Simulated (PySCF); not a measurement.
# How the numerical set-up moves the result for CdSi (triplet), part 2 of 2

PySCF 2.14.0; each run moves one setting of the base script, with the edits that it forces.

### Step 6. Integration grid 5

Edit 4 changes integration grid: default → 5.

Input file input.py:

```python
from pyscf import gto, dft

mol = gto.M(
    atom='Cd 0 0 0; Si 0 0 2.892',
    basis='sbkjc',
    ecp={'Cd': 'sbkjc', 'Si': 'sbkjc'},
    charge=0,
    spin=2,
    symmetry=True,
    verbose=4,
)
mf = dft.UKS(mol, xc='pw91')
mf.grids.level = 5
mf.kernel()
g = mf.nuc_grad_method()
g.grid_response = True
g.kernel()
mf.dip_moment()
print('orbital energies (hartree):', [e[max(0, n-3):n+3].round(4) for e, n in zip(mf.mo_energy, mol.nelec)])
```

Run with:

```
> python input.py
```

What it wrote:

```text
[lines on the frontier levels of each cycle are left out]
PySCF version 2.14.0

[INPUT] verbose = 4
[INPUT] num. atoms = 2
[INPUT] num. electrons = 24
[INPUT] charge = 0
[INPUT] spin (= nelec alpha-beta = 2S) = 2
[INPUT] symmetry True subgroup None
[INPUT] Mole.unit = angstrom
[INPUT] Symbol           X                Y                Z      unit          X                Y                Z       unit  Magmom
[INPUT]  1 Cd     0.000000000000   0.000000000000   0.000000000000 AA    0.000000000000   0.000000000000   0.000000000000 Bohr   0.0
[INPUT]  2 Si     0.000000000000   0.000000000000   2.892000000000 AA    0.000000000000   0.000000000000   5.465087952242 Bohr   0.0

nuclear repulsion = 14.6383737460581
point group symmetry = Coov
symmetry origin: [0.         0.         1.23405212]
symmetry axis x: [1. 0. 0.]
symmetry axis y: [0. 1. 0.]
symmetry axis z: [0. 0. 1.]
num. orbitals of irrep A1 = 15
num. orbitals of irrep E1x = 9
num. orbitals of irrep E1y = 9
num. orbitals of irrep E2x = 3
num. orbitals of irrep E2y = 3
number of shells = 15
number of NR pGTOs = 73
number of NR cGTOs = 39
basis = sbkjc
ecp = {'Cd': 'sbkjc', 'Si': 'sbkjc'}

******** <class 'pyscf.dft.uks_symm.SymAdaptedUKS'> ********
method = SymAdaptedUKS
initial guess = minao
damping factor = 0
level_shift factor = 0
DIIS = <class 'pyscf.scf.diis.CDIIS'>
diis_start_cycle = 1
diis_space = 8
diis_damp = 0
SCF conv_tol = 1e-09
SCF conv_tol_grad = None
SCF max_cycles = 50
direct_scf = True
direct_scf_tol = 1e-13
number electrons alpha = 13  beta = 11
XC library pyscf.dft.libxc version 7.0.0
    S. Lehtola, C. Steigemann, M. J.T. Oliveira, and M. A.L. Marques.,  SoftwareX 7, 1–5 (2018)
XC functionals = pw91
    J. P. Perdew. In P. Ziesche and H. Eschrig, editors, Proceedings of the 75. WE-Heraeus-Seminar and 21st Annual International Symposium on Electronic Structure of Solids, 11. Berlin, 1991. Akademie Verlag.
    J. P. Perdew, J. A. Chevary, S. H. Vosko, K. A. Jackson, M. R. Pederson, D. J. Singh, and C. Fiolhais.,  Phys. Rev. B 46, 6671 (1992)
    J. P. Perdew, J. A. Chevary, S. H. Vosko, K. A. Jackson, M. R. Pederson, D. J. Singh, and C. Fiolhais.,  Phys. Rev. B 48, 4978 (1993)
    J. P. Perdew. In P. Ziesche and H. Eschrig, editors, Proceedings of the 75. WE-Heraeus-Seminar and 21st Annual International Symposium on Electronic Structure of Solids, 11. Berlin, 1991. Akademie Verlag.
    J. P. Perdew, J. A. Chevary, S. H. Vosko, K. A. Jackson, M. R. Pederson, D. J. Singh, and C. Fiolhais.,  Phys. Rev. B 46, 6671 (1992)
    J. P. Perdew, J. A. Chevary, S. H. Vosko, K. A. Jackson, M. R. Pederson, D. J. Singh, and C. Fiolhais.,  Phys. Rev. B 48, 4978 (1993)
radial grids:
    Treutler-Ahlrichs [JCP 102, 346 (1995); DOI:10.1063/1.469408] (M4) radial grids

becke partition: Becke, JCP 88, 2547 (1988); DOI:10.1063/1.454033
pruning grids: <function nwchem_prune>
grids dens level: 5
symmetrized grids: True
atomic radii adjust function: <function treutler_atomic_radii_adjust>
small_rho_cutoff = 0
Freeze 0 electrons in irreps []
    24 free electrons in irreps A1 E1x E1y E2x E2y
Set gradient conv threshold to 3.16228e-05
tot grids = 91960
init E= -141.974054415135

cycle= 1 E= -132.394908656753  delta_E= 9.58  |g|= 8.05  |ddm|= 13.3

cycle= 2 E= -148.255598806446  delta_E= -15.9  |g|=  6.8  |ddm|= 15.1
cycle= 3 E= -169.529386205514  delta_E= -21.3  |g|= 1.21  |ddm|= 8.58

cycle= 4 E= -167.99209857792  delta_E= 1.54  |g|= 1.37  |ddm|= 3.41
cycle= 5 E= -169.65656083882  delta_E= -1.66  |g|= 0.767  |ddm|=  2.7
cycle= 6 E= -170.582081714933  delta_E= -0.926  |g|= 0.329  |ddm|= 1.89

cycle= 7 E= -170.413556353884  delta_E= 0.169  |g|= 0.466  |ddm|= 1.53

cycle= 8 E= -170.589681997359  delta_E= -0.176  |g|= 0.318  |ddm|= 0.394
cycle= 9 E= -170.710504685895  delta_E= -0.121  |g|= 0.13  |ddm|= 0.908
cycle= 10 E= -170.721551285683  delta_E= -0.011  |g|= 0.0863  |ddm|= 0.153
cycle= 11 E= -170.723154978554  delta_E= -0.0016  |g|= 0.0721  |ddm|= 0.0478
cycle= 12 E= -170.730546499269  delta_E= -0.00739  |g|= 0.0297  |ddm|= 0.106
cycle= 13 E= -170.732087360663  delta_E= -0.00154  |g|= 0.00232  |ddm|= 0.0733
cycle= 14 E= -170.732091987211  delta_E= -4.63e-06  |g|= 0.000551  |ddm|= 0.0061
cycle= 15 E= -170.732092277514  delta_E= -2.9e-07  |g|= 6.22e-05  |ddm|= 0.0015
cycle= 16 E= -170.732092291637  delta_E= -1.41e-08  |g|= 4.01e-05  |ddm|= 0.000395
cycle= 17 E= -170.732092296011  delta_E= -4.37e-09  |g|= 6.67e-06  |ddm|= 0.000166
cycle= 18 E= -170.732092296292  delta_E= -2.81e-10  |g|= 1e-06  |ddm|= 6.43e-05
Extra cycle  E= -170.732092296294  delta_E= -2.44e-12  |g|= 8.95e-07  |ddm|= 5.4e-06
converged SCF energy = -170.732092296294  <S^2> = 2.0137537  2S+1 = 3.0091552

******** <class 'pyscf.grad.uks.Gradients'> for <class 'pyscf.dft.uks_symm.SymAdaptedUKS'> ********
unit = Eh/Bohr
grid_response = True
--------------- SymAdaptedUKS gradients ---------------
         x                y                z
0 Cd     0.0000000000     0.0000000000    -0.0121394809
1 Si     0.0000000000     0.0000000000     0.0121394809
----------------------------------------------
Dipole moment(X, Y, Z, Debye):  0.00000,  0.00000, -2.58195
orbital energies (hartree): [array([-0.2425, -0.1564, -0.1564, -0.141 , -0.0488, -0.0488]), array([-0.4649, -0.3519, -0.2329, -0.1238, -0.0993, -0.0993])]
```

It took 8.8 s on 1 thread, shared host.

Outcome: E(SCF) = -170.732092 Eh (-0.0002 eV from the base), ⟨S²⟩ = 2.014, μ = 2.58 D, gradient on the second atom 0.0121 Eh/bohr.

### Step 7. Integration grid (99, 590)

Edit 5 changes integration grid: default → (99, 590).

Input file input.py:

```python
from pyscf import gto, dft

mol = gto.M(
    atom='Cd 0 0 0; Si 0 0 2.892',
    basis='sbkjc',
    ecp={'Cd': 'sbkjc', 'Si': 'sbkjc'},
    charge=0,
    spin=2,
    symmetry=True,
    verbose=4,
)
mf = dft.UKS(mol, xc='pw91')
mf.grids.atom_grid = (99, 590)
mf.kernel()
g = mf.nuc_grad_method()
g.grid_response = True
g.kernel()
mf.dip_moment()
print('orbital energies (hartree):', [e[max(0, n-3):n+3].round(4) for e, n in zip(mf.mo_energy, mol.nelec)])
```

Run with:

```
> python input.py
```

What it wrote:

```text
[lines on the frontier levels of each cycle are left out]
PySCF version 2.14.0

[INPUT] verbose = 4
[INPUT] num. atoms = 2
[INPUT] num. electrons = 24
[INPUT] charge = 0
[INPUT] spin (= nelec alpha-beta = 2S) = 2
[INPUT] symmetry True subgroup None
[INPUT] Mole.unit = angstrom
[INPUT] Symbol           X                Y                Z      unit          X                Y                Z       unit  Magmom
[INPUT]  1 Cd     0.000000000000   0.000000000000   0.000000000000 AA    0.000000000000   0.000000000000   0.000000000000 Bohr   0.0
[INPUT]  2 Si     0.000000000000   0.000000000000   2.892000000000 AA    0.000000000000   0.000000000000   5.465087952242 Bohr   0.0

nuclear repulsion = 14.6383737460581
point group symmetry = Coov
symmetry origin: [0.         0.         1.23405212]
symmetry axis x: [1. 0. 0.]
symmetry axis y: [0. 1. 0.]
symmetry axis z: [0. 0. 1.]
num. orbitals of irrep A1 = 15
num. orbitals of irrep E1x = 9
num. orbitals of irrep E1y = 9
num. orbitals of irrep E2x = 3
num. orbitals of irrep E2y = 3
number of shells = 15
number of NR pGTOs = 73
number of NR cGTOs = 39
basis = sbkjc
ecp = {'Cd': 'sbkjc', 'Si': 'sbkjc'}

******** <class 'pyscf.dft.uks_symm.SymAdaptedUKS'> ********
method = SymAdaptedUKS
initial guess = minao
damping factor = 0
level_shift factor = 0
DIIS = <class 'pyscf.scf.diis.CDIIS'>
diis_start_cycle = 1
diis_space = 8
diis_damp = 0
SCF conv_tol = 1e-09
SCF conv_tol_grad = None
SCF max_cycles = 50
direct_scf = True
direct_scf_tol = 1e-13
number electrons alpha = 13  beta = 11
XC library pyscf.dft.libxc version 7.0.0
    S. Lehtola, C. Steigemann, M. J.T. Oliveira, and M. A.L. Marques.,  SoftwareX 7, 1–5 (2018)
XC functionals = pw91
    J. P. Perdew. In P. Ziesche and H. Eschrig, editors, Proceedings of the 75. WE-Heraeus-Seminar and 21st Annual International Symposium on Electronic Structure of Solids, 11. Berlin, 1991. Akademie Verlag.
    J. P. Perdew, J. A. Chevary, S. H. Vosko, K. A. Jackson, M. R. Pederson, D. J. Singh, and C. Fiolhais.,  Phys. Rev. B 46, 6671 (1992)
    J. P. Perdew, J. A. Chevary, S. H. Vosko, K. A. Jackson, M. R. Pederson, D. J. Singh, and C. Fiolhais.,  Phys. Rev. B 48, 4978 (1993)
    J. P. Perdew. In P. Ziesche and H. Eschrig, editors, Proceedings of the 75. WE-Heraeus-Seminar and 21st Annual International Symposium on Electronic Structure of Solids, 11. Berlin, 1991. Akademie Verlag.
    J. P. Perdew, J. A. Chevary, S. H. Vosko, K. A. Jackson, M. R. Pederson, D. J. Singh, and C. Fiolhais.,  Phys. Rev. B 46, 6671 (1992)
    J. P. Perdew, J. A. Chevary, S. H. Vosko, K. A. Jackson, M. R. Pederson, D. J. Singh, and C. Fiolhais.,  Phys. Rev. B 48, 4978 (1993)
radial grids:
    Treutler-Ahlrichs [JCP 102, 346 (1995); DOI:10.1063/1.469408] (M4) radial grids

becke partition: Becke, JCP 88, 2547 (1988); DOI:10.1063/1.454033
pruning grids: <function nwchem_prune>
grids dens level: 3
symmetrized grids: True
atomic radii adjust function: <function treutler_atomic_radii_adjust>
User specified grid scheme (99, 590)
small_rho_cutoff = 0
Freeze 0 electrons in irreps []
    24 free electrons in irreps A1 E1x E1y E2x E2y
Set gradient conv threshold to 3.16228e-05
tot grids = 59584
init E= -141.974088084825

cycle= 1 E= -132.395100504971  delta_E= 9.58  |g|= 8.05  |ddm|= 13.3

cycle= 2 E= -148.255377692257  delta_E= -15.9  |g|=  6.8  |ddm|= 15.1
cycle= 3 E= -169.52911612763  delta_E= -21.3  |g|= 1.21  |ddm|= 8.58

cycle= 4 E= -167.989575947905  delta_E= 1.54  |g|= 1.37  |ddm|= 3.41
cycle= 5 E= -169.657901381071  delta_E= -1.67  |g|= 0.766  |ddm|=  2.7
cycle= 6 E= -170.58059389365  delta_E= -0.923  |g|= 0.33  |ddm|= 1.89

cycle= 7 E= -170.414349892048  delta_E= 0.166  |g|= 0.466  |ddm|= 1.53

cycle= 8 E= -170.590359905214  delta_E= -0.176  |g|= 0.317  |ddm|= 0.394
cycle= 9 E= -170.710822745848  delta_E= -0.12  |g|= 0.13  |ddm|= 0.908
cycle= 10 E= -170.721743535521  delta_E= -0.0109  |g|= 0.0856  |ddm|= 0.153
cycle= 11 E= -170.723268552402  delta_E= -0.00153  |g|= 0.0717  |ddm|= 0.0475
cycle= 12 E= -170.730532054637  delta_E= -0.00726  |g|= 0.0299  |ddm|= 0.105
cycle= 13 E= -170.732091871103  delta_E= -0.00156  |g|= 0.00236  |ddm|= 0.0737
cycle= 14 E= -170.7320966429  delta_E= -4.77e-06  |g|= 0.00055  |ddm|= 0.00614
cycle= 15 E= -170.732096935639  delta_E= -2.93e-07  |g|= 6.18e-05  |ddm|= 0.0015
cycle= 16 E= -170.732096949385  delta_E= -1.37e-08  |g|= 3.99e-05  |ddm|= 0.00039
cycle= 17 E= -170.732096953722  delta_E= -4.34e-09  |g|= 6.56e-06  |ddm|= 0.000165
cycle= 18 E= -170.732096954  delta_E= -2.78e-10  |g|= 1.13e-06  |ddm|= 6.4e-05
Extra cycle  E= -170.732096954002  delta_E= -2.61e-12  |g|= 1.03e-06  |ddm|= 5.12e-06
converged SCF energy = -170.732096954002  <S^2> = 2.013753  2S+1 = 3.0091547

******** <class 'pyscf.grad.uks.Gradients'> for <class 'pyscf.dft.uks_symm.SymAdaptedUKS'> ********
unit = Eh/Bohr
grid_response = True
--------------- SymAdaptedUKS gradients ---------------
         x                y                z
0 Cd     0.0000000000     0.0000000000    -0.0121417963
1 Si     0.0000000000     0.0000000000     0.0121417963
----------------------------------------------
Dipole moment(X, Y, Z, Debye):  0.00000,  0.00000, -2.58195
orbital energies (hartree): [array([-0.2425, -0.1564, -0.1564, -0.141 , -0.0488, -0.0488]), array([-0.4649, -0.3519, -0.2329, -0.1238, -0.0994, -0.0994])]
```

It took 6.2 s on 1 thread, shared host.

Outcome: E(SCF) = -170.732097 Eh (-0.0003 eV from the base), ⟨S²⟩ = 2.014, μ = 2.58 D, gradient on the second atom 0.0121 Eh/bohr.

### Step 8. All runs together

This closing draws on all 2 parts.

| run | E(SCF) (hartree) | from base (eV) | cycles | gap, α spin (eV) | SCF dipole (D) | functions |
| --- | --- | --- | --- | --- | --- | --- |
| base | -170.732086 | 0 | 18 | 0.42 | 2.58 | 39 |
| def2-svpd | -457.103829 | not comparable | 13 | 0.45 | 2.18 | 58 |
| crenbl | -170.666771 | not comparable | 14 | 0.42 | 2.28 | 56 |
| core potential off (poor choice) | -1372.813411 | not comparable | 16 | 2.02 | 1.55 | 39 |
| integration grid 5 | -170.732092 | -0.0002 | 18 | 0.42 | 2.58 | 39 |
| integration grid (99, 590) | -170.732097 | -0.0003 | 18 | 0.42 | 2.58 | 39 |

Wall time on 1 thread, shared host, start-up included: base 4.9 s; def2-svpd 6.4 s; crenbl 5.4 s; core potential off (poor choice) 5.3 s; integration grid 5 8.8 s; integration grid (99, 590) 6.2 s.

In words: The largest comparable shift of the SCF energy, -0.00029 eV, comes with the run “integration grid (99, 590)”. Rows marked «poor choice» come from settings spoiled on purpose.
